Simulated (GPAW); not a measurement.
**Ti3Ag in GPAW: the effect of target pressure**

The system is Ti3Ag.

```xyz
4
Lattice="4.0988 0.0000 0.0000 0.0000 4.0988 0.0000 0.0000 0.0000 4.0988" Properties=species:S:1:pos:R:3 pbc="T T T"
Ag    0.0000    0.0000    0.0000
Ti    0.0000    2.0494    2.0494
Ti    2.0494    0.0000    2.0494
Ti    2.0494    2.0494    0.0000
```

The cell comes from a database or a generator and needn't be the stable form of this composition.

Alike in all runs:

* Program: GPAW 26.7.0
* Task: relaxation of cell and atoms
* Functional: PBEsol
* Potentials or basis: PAW data sets generated in the run's folder for this functional
* Cutoff: 600 eV
* Basis: pw
* k mesh: 6 × 6 × 6
* Occupations: fermi-dirac, width 0.05 eV
* Spin: no spin polarisation

Each run relaxes the cell or the atoms first.

```tsv
target pressure	target pressure	relaxed volume (Å³/atom)
0 GPa	-	16.41
2 GPa	2 GPa	?
5 GPa	5 GPa	15.83
10 GPa	10 GPa	15.35
20 GPa	20 GPa	14.53
30 GPa	30 GPa	13.90
```

Q: What does the run with target pressure 2 GPa give?

A: Relaxed volume 16.16 Å³/atom.

Worked out: In Murnaghan's law V^(-B') rises as a straight line in P. The other rows fit best with B' = 3.6, V0 = 16.41 Å³/atom and B0 = 132 GPa, which gives 16.17 Å³/atom at 2 GPa, against the run's 16.16.

Caveats: the real-space grid changes only in steps as the cell moves; the volume moved by over 15 % at a fixed basis, so the end points are rough (some runs).

Cost: 6 timed runs behind this (PBEsol cell relaxation; inputs of 4 atoms) took 2.6 to 3.3 min of wall time each (median 2.8 min), on one thread of Arm Neoverse V2. The hosts were shared with other jobs.
